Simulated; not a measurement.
# C₆H₁₄Si: one molecule under many settings

Aim: run C₆H₁₄Si under a spread of inputs, and see what each costs and gives.

The runs use an electronic-structure code, Gaussian basis; the settings change from run to run.

1 further run of the same task is left out (it didn't finish).

## Step 1: The molecule

The geometry comes from an earlier relaxation with PBE0-D4 in a triple-zeta def2 set; it is a stationary point, not always the lowest conformer.

SMILES `CC(C)[Si]C(C)C`, 21 atoms, charge 0, spin multiplicity 1.

Atoms are counted from 1 here; the program's logs count them from 0.

Bond lengths: C1–C2 1.536 Å, C1–H8 1.092 Å, C1–H9 1.098 Å, C1–H10 1.095 Å, C2–C3 1.524 Å, C2–Si4 1.910 Å, C2–H11 1.095 Å, C3–H12 1.095 Å, C3–H13 1.093 Å, C3–H14 1.096 Å, Si4–C5 1.914 Å, C5–C6 1.528 Å, C5–C7 1.523 Å, C5–H15 1.110 Å, C6–H16 1.095 Å, C6–H17 1.095 Å, C6–H18 1.093 Å, C7–H19 1.092 Å and more. Angles: C2–C1–H8 112.4°, C2–C1–H9 111.9°, C2–C1–H10 110.6°, H8–C1–H9 107.6°, H8–C1–H10 107.8°, H9–C1–H10 106.3°, C1–C2–C3 111.0°, C1–C2–Si4 103.9°, C1–C2–H11 108.6°, C3–C2–Si4 112.2°, C3–C2–H11 109.5°, Si4–C2–H11 111.6°, C2–C3–H12 111.2°, C2–C3–H13 111.9°, C2–C3–H14 111.3°, H12–C3–H13 107.1°, H12–C3–H14 107.5°, H13–C3–H14 107.6° and more.

## Step 2: r2SCAN50/aug-pcseg-2

Options: D3(BJ) with three-body dispersion, high accuracy, the search for lower states set to full.

Contents of in.yaml:

```yaml
crystal:
  periodic: [false, false, false]
  atoms:
    - {symbol: C, position_ang: [1.871226, -0.734186, 0.581773]}
    - {symbol: C, position_ang: [0.908363, -0.981762, -0.588485]}
    - {symbol: C, position_ang: [1.219434, -2.303363, -1.279682]}
    - {symbol: Si, position_ang: [-0.817248, -0.985204, 0.230284]}
    - {symbol: C, position_ang: [-1.089145, 0.870343, 0.613154]}
    - {symbol: C, position_ang: [-2.553186, 1.155688, 0.942569]}
    - {symbol: C, position_ang: [-0.515728, 1.921728, -0.328449]}
    - {symbol: H, position_ang: [1.806787, 0.286941, 0.964526]}
    - {symbol: H, position_ang: [1.680451, -1.415996, 1.421423]}
    - {symbol: H, position_ang: [2.906827, -0.910905, 0.271747]}
    - {symbol: H, position_ang: [1.012590, -0.160959, -1.306386]}
    - {symbol: H, position_ang: [1.103406, -3.146606, -0.591228]}
    - {symbol: H, position_ang: [0.553143, -2.486453, -2.126824]}
    - {symbol: H, position_ang: [2.248516, -2.324182, -1.655795]}
    - {symbol: H, position_ang: [-0.525742, 0.918863, 1.567733]}
    - {symbol: H, position_ang: [-3.169265, 1.128876, 0.038324]}
    - {symbol: H, position_ang: [-2.677730, 2.147654, 1.389455]}
    - {symbol: H, position_ang: [-2.965961, 0.418236, 1.635949]}
    - {symbol: H, position_ang: [0.561328, 1.814600, -0.469336]}
    - {symbol: H, position_ang: [-0.698440, 2.932843, 0.051971]}
    - {symbol: H, position_ang: [-0.984123, 1.864344, -1.316019]}
basis:
  gaussian: {orbitals: aug-pcseg-2}
hamiltonian: {xc: {name: r2SCAN50}, dispersion: d3bjatm}
accuracy: high
scf: {lower_state_search: full}
```

On the command line:

```console
$ dft run in.yaml --threads 2 --pin off --events-out ev --progress --plain --max-ram 20480MiB --backend cuda --devices 0, --max-vram 18GiB
```

Output:

```text
Functional definition: r2SCAN50
  name "r2SCAN50"
  cite "Bursch, Neugebauer, Ehlert & Grimme, J. Chem. Phys. 156, 134105 (2022) doi:10.1063/5.0086040"
  cite "Furness, Kaplan, Ning, Perdew & Sun, J. Phys. Chem. Lett. 11, 8208 (2020) doi:10.1021/acs.jpclett.0c02405"
  cite "Furness, Kaplan, Ning, Perdew & Sun, J. Phys. Chem. Lett. 11, 9248 (2020) doi:10.1021/acs.jpclett.0c03077"
  parent r2scan
  parameter a = 0.5
  parameter k0 = 0.174
  parameter k1 = 0.065
  parameter a1 = 4.9479
  exchange = (1 - a)*r2scan_x(k0 = k0, k1 = k1, a1 = a1) + a*exact_x
  correlation = r2scan_c
9394 factors; integrals over basis functions are off by at most 3.8e-9 eV
mean field evaluation 1: about -14308.4282 eV, gradient 7.8e1 eV
mean field evaluation 2: about -14308.5664 eV, gradient 7.8e1 eV
mean field evaluation 4: about -14323.3650 eV, gradient 6.7e0 eV
mean field evaluation 8: about -14323.4841 eV, gradient 1.1e-1 eV
mean field evaluation 16: about -14323.4841 eV, gradient 2.3e-4 eV
mean field -14323.48411175 eV, -526.3783323006 hartree, gradient 4.8e-8 eV, S^2 0.000000; 0 other end points of the search recorded, 0 dependent functions left out
reference -14323.48411379 eV, -526.3783323754 hartree; 32, 32 occupied and 616, 616 virtual orbitals, 9394 factors
Total energy: -14323.69217178 eV, -526.3859783657 hartree
```

Run time: 24 s. Hardware: 1 × H100 (card shared with other runs) with 2 threads of AMD EPYC 7R13, shared host; peak host memory 2.6 GiB.

## Step 3: PBE-QIDH/cc-pVTZ-DK

Set apart from the defaults: charge +1, multiplicity 2, atoms shaken by 0.03 Å, density fitting with cc-pVTZ-jkfit.

Contents of in.yaml:

```yaml
crystal:
  periodic: [false, false, false]
  atoms:
    - {symbol: C, position_ang: [1.862734, -0.796816, 0.569821]}
    - {symbol: C, position_ang: [0.953761, -1.015421, -0.627335]}
    - {symbol: C, position_ang: [1.209105, -2.275266, -1.320871]}
    - {symbol: Si, position_ang: [-0.837411, -0.957094, 0.245538]}
    - {symbol: C, position_ang: [-1.045697, 0.864957, 0.608439]}
    - {symbol: C, position_ang: [-2.522372, 1.180836, 0.923215]}
    - {symbol: C, position_ang: [-0.594070, 1.932459, -0.311014]}
    - {symbol: H, position_ang: [1.773184, 0.259835, 0.928535]}
    - {symbol: H, position_ang: [1.651111, -1.456225, 1.425960]}
    - {symbol: H, position_ang: [2.864335, -0.894698, 0.269007]}
    - {symbol: H, position_ang: [0.991831, -0.210312, -1.298716]}
    - {symbol: H, position_ang: [1.187374, -3.151672, -0.561326]}
    - {symbol: H, position_ang: [0.559092, -2.529005, -2.155413]}
    - {symbol: H, position_ang: [2.289645, -2.354738, -1.684795]}
    - {symbol: H, position_ang: [-0.564819, 0.892323, 1.586301]}
    - {symbol: H, position_ang: [-3.181454, 1.083590, 0.060203]}
    - {symbol: H, position_ang: [-2.755128, 2.157142, 1.400442]}
    - {symbol: H, position_ang: [-2.995776, 0.411463, 1.611956]}
    - {symbol: H, position_ang: [0.576026, 1.814811, -0.423738]}
    - {symbol: H, position_ang: [-0.686965, 2.984271, 0.078223]}
    - {symbol: H, position_ang: [-0.980871, 1.835223, -1.348041]}
basis:
  gaussian: {orbitals: cc-pVTZ-DK, fitting: {mean_field: cc-pVTZ-jkfit}}
total_charge: 1
magnetization: {spin_polarized: true, initial_magnetization: 1}
hamiltonian: {xc: {name: PBE-QIDH}}
```

The command is unchanged.

Output (excerpt; [...] marks lines left out):

```text
Functional definition: PBE-QIDH
  name "PBE-QIDH"
  cite "Brémond, Sancho-García, Pérez-Jiménez & Adamo, J. Chem. Phys. 141, 031101 (2014) doi:10.1063/1.4890314"
  cite "Perdew, Burke & Ernzerhof, Phys. Rev. Lett. 77, 3865 (1996) doi:10.1103/PhysRevLett.77.3865"
[...]
1015 factors; integrals over basis functions are off by at most 7.0e-1 eV
[...]
mean field -14313.60478290 eV, -526.0152736619 hartree, gradient 7.0e-6 eV, S^2 0.767827; 2 other end points of the search recorded, 0 dependent functions left out
11 core orbitals not correlated: weight in the atoms' cores, before any rotation towards them, 1.000 or more for the frozen orbitals, at most 0.000 for the correlated occupied ones
reference -14313.60479801 eV, -526.0152742170 hartree; 21, 20 occupied and 378, 379 virtual orbitals, 1015 factors
second order -35.02645061 eV of doubles, -0.00000000 eV of singles
Total energy: -14325.28028154 eV, -526.4443403230 hartree
Relativity: scalar
```

Run time: 5.5 s. Hardware: 1 × H100 (card shared with other runs) with 2 threads of AMD EPYC 7R13, shared host; peak host memory 1.5 GiB.

⟨S²⟩ 0.768.

## Step 4: CCSD/def2-SVP

This run has atoms shaken by 0.15 Å.

Contents of in.yaml:

```yaml
crystal:
  periodic: [false, false, false]
  atoms:
    - {symbol: C, position_ang: [2.070244, -0.710057, 0.429819]}
    - {symbol: C, position_ang: [0.836915, -1.174628, -0.622865]}
    - {symbol: C, position_ang: [1.494921, -2.338249, -1.219011]}
    - {symbol: Si, position_ang: [-0.758046, -0.948345, 0.134149]}
    - {symbol: C, position_ang: [-1.322804, 0.653308, 0.459896]}
    - {symbol: C, position_ang: [-2.674863, 1.116796, 0.818803]}
    - {symbol: C, position_ang: [-0.440204, 1.977784, -0.576015]}
    - {symbol: H, position_ang: [1.780823, 0.448795, 0.962185]}
    - {symbol: H, position_ang: [1.462648, -1.674355, 1.724756]}
    - {symbol: H, position_ang: [2.732568, -0.921564, 0.426695]}
    - {symbol: H, position_ang: [1.143357, -0.184535, -1.399330]}
    - {symbol: H, position_ang: [1.132361, -3.114678, -0.496103]}
    - {symbol: H, position_ang: [0.640663, -2.521079, -2.338137]}
    - {symbol: H, position_ang: [2.322462, -2.269451, -1.683508]}
    - {symbol: H, position_ang: [-0.557770, 0.788498, 1.692064]}
    - {symbol: H, position_ang: [-3.307410, 1.131709, -0.052502]}
    - {symbol: H, position_ang: [-2.799019, 2.260569, 1.419825]}
    - {symbol: H, position_ang: [-3.028884, 0.462554, 1.796695]}
    - {symbol: H, position_ang: [0.630238, 1.531185, -0.321404]}
    - {symbol: H, position_ang: [-0.771679, 3.167042, 0.360908]}
    - {symbol: H, position_ang: [-1.089578, 1.836652, -1.511667]}
basis:
  gaussian: {orbitals: def2-SVP}
hamiltonian: {xc: {name: HF}}
correlation: {method: ccsd}
```

Same command.

Output (excerpt; [...] marks lines left out):

```text
Functional definition: HF
  name "HF"
  cite "Fock, Z. Phys. 61, 126 (1930) doi:10.1007/BF01340294"
  parent pbe
[...]
1776 factors; integrals over basis functions are off by at most 1.4e-3 eV
[...]
mean field -14237.35530359 eV, -523.2131569809 hartree, gradient 1.8e-6 eV, S^2 0.000000; 0 other end points of the search recorded, 0 dependent functions left out; unrestricted orbitals would lower it
11 core orbitals not correlated: weight in the atoms' cores, before any rotation towards them, 1.000 or more for the frozen orbitals, at most 0.000 for the correlated occupied ones
reference -14237.35530359 eV, -523.2131569809 hartree; 21, 21 occupied and 140, 140 virtual orbitals, 1776 factors
second order -27.28192458 eV of doubles, -0.00000000 eV of singles
cycle   1  -28.78444037 eV  change    -1.5e0 eV  update   1.5e-1
[...]
cycle  12  -30.14781592 eV  change   -4.4e-6 eV  update   2.1e-5
Total energy: -14267.50311951 eV, -524.3210687810 hartree
```

Wall time 2.7 s (1 × H100 (card shared with other runs) with 2 threads of AMD EPYC 7R13, shared host); peak host memory 1.1 GiB.

T1 0.016.

## Step 5: LC-wPBE/def2-TZVP

This run has relativity set to none.

Contents of in.yaml:

```yaml
crystal:
  periodic: [false, false, false]
  atoms:
    - {symbol: C, position_ang: [1.871226, -0.734186, 0.581773]}
    - {symbol: C, position_ang: [0.908363, -0.981762, -0.588485]}
    - {symbol: C, position_ang: [1.219434, -2.303363, -1.279682]}
    - {symbol: Si, position_ang: [-0.817248, -0.985204, 0.230284]}
    - {symbol: C, position_ang: [-1.089145, 0.870343, 0.613154]}
    - {symbol: C, position_ang: [-2.553186, 1.155688, 0.942569]}
    - {symbol: C, position_ang: [-0.515728, 1.921728, -0.328449]}
    - {symbol: H, position_ang: [1.806787, 0.286941, 0.964526]}
    - {symbol: H, position_ang: [1.680451, -1.415996, 1.421423]}
    - {symbol: H, position_ang: [2.906827, -0.910905, 0.271747]}
    - {symbol: H, position_ang: [1.012590, -0.160959, -1.306386]}
    - {symbol: H, position_ang: [1.103406, -3.146606, -0.591228]}
    - {symbol: H, position_ang: [0.553143, -2.486453, -2.126824]}
    - {symbol: H, position_ang: [2.248516, -2.324182, -1.655795]}
    - {symbol: H, position_ang: [-0.525742, 0.918863, 1.567733]}
    - {symbol: H, position_ang: [-3.169265, 1.128876, 0.038324]}
    - {symbol: H, position_ang: [-2.677730, 2.147654, 1.389455]}
    - {symbol: H, position_ang: [-2.965961, 0.418236, 1.635949]}
    - {symbol: H, position_ang: [0.561328, 1.814600, -0.469336]}
    - {symbol: H, position_ang: [-0.698440, 2.932843, 0.051971]}
    - {symbol: H, position_ang: [-0.984123, 1.864344, -1.316019]}
basis:
  gaussian: {orbitals: def2-TZVP}
hamiltonian: {xc: {name: LC-wPBE}, pseudopotentials: {relativity: none}}
output: {forces: true}
```

Same command.

Output (excerpt; [...] marks lines left out):

```text
Functional definition: LC-wPBE
  name "LC-wPBE"
  cite "Vydrov & Scuseria, J. Chem. Phys. 125, 234109 (2006) doi:10.1063/1.2409292"
  cite "Heyd & Scuseria, J. Chem. Phys. 120, 7274 (2004) doi:10.1063/1.1668634"
  cite "Ernzerhof & Perdew, J. Chem. Phys. 109, 3313 (1998) doi:10.1063/1.476928"
  cite "Perdew, Burke & Ernzerhof, Phys. Rev. Lett. 77, 3865 (1996) doi:10.1103/PhysRevLett.77.3865"
  parent pbe
[...]
1948 factors; their error is unknown
704 factors; integrals over basis functions are off by at most 1.5e-5 eV
[...]
mean field -14322.81327584 eV, -526.3536795355 hartree, gradient 2.4e-5 eV, S^2 0.000000; 0 other end points of the search recorded, 0 dependent functions left out
[...]
reference -14322.81327585 eV, -526.3536795359 hartree; 32, 32 occupied and 275, 275 virtual orbitals, 1948 factors
Total energy: -14322.81327585 eV, -526.3536795359 hartree
[...]
Atom 11 at     1.103406    -3.146606    -0.591228 Å, force     0.005502     0.045358    -0.029486 eV/Å
Atom 12 at     0.553143    -2.486453    -2.126824 Å, force     0.030517     0.011825     0.039966 eV/Å
Atom 13 at     2.248516    -2.324182    -1.655795 Å, force    -0.064950     0.005147     0.023600 eV/Å
Atom 14 at    -0.525742     0.918863     1.567733 Å, force    -0.059263     0.015881    -0.080459 eV/Å
Atom 15 at    -3.169265     1.128876     0.038324 Å, force     0.030762     0.001051     0.044007 eV/Å
Atom 16 at    -2.677730     2.147654     1.389455 Å, force     0.013820    -0.059706    -0.023132 eV/Å
Atom 17 at    -2.965961     0.418236     1.635949 Å, force     0.023035     0.034857    -0.029746 eV/Å
Atom 18 at     0.561328     1.814600    -0.469336 Å, force    -0.053812     0.006985     0.015264 eV/Å
Atom 19 at    -0.698440     2.932843     0.051971 Å, force     0.007524    -0.067293    -0.012987 eV/Å
Atom 20 at    -0.984123     1.864344    -1.316019 Å, force     0.023853     0.001531     0.046399 eV/Å
Dipole moment:     0.197318     0.252515    -0.067797 e Å
```

It took 3.3 s on 1 × H100 (card shared with other runs) with 2 threads of AMD EPYC 7R13, shared host; peak host memory 1.1 GiB.

Largest force 0.241 eV/Å, dipole 1.57 D.

(Continued in part 2 of 2.)
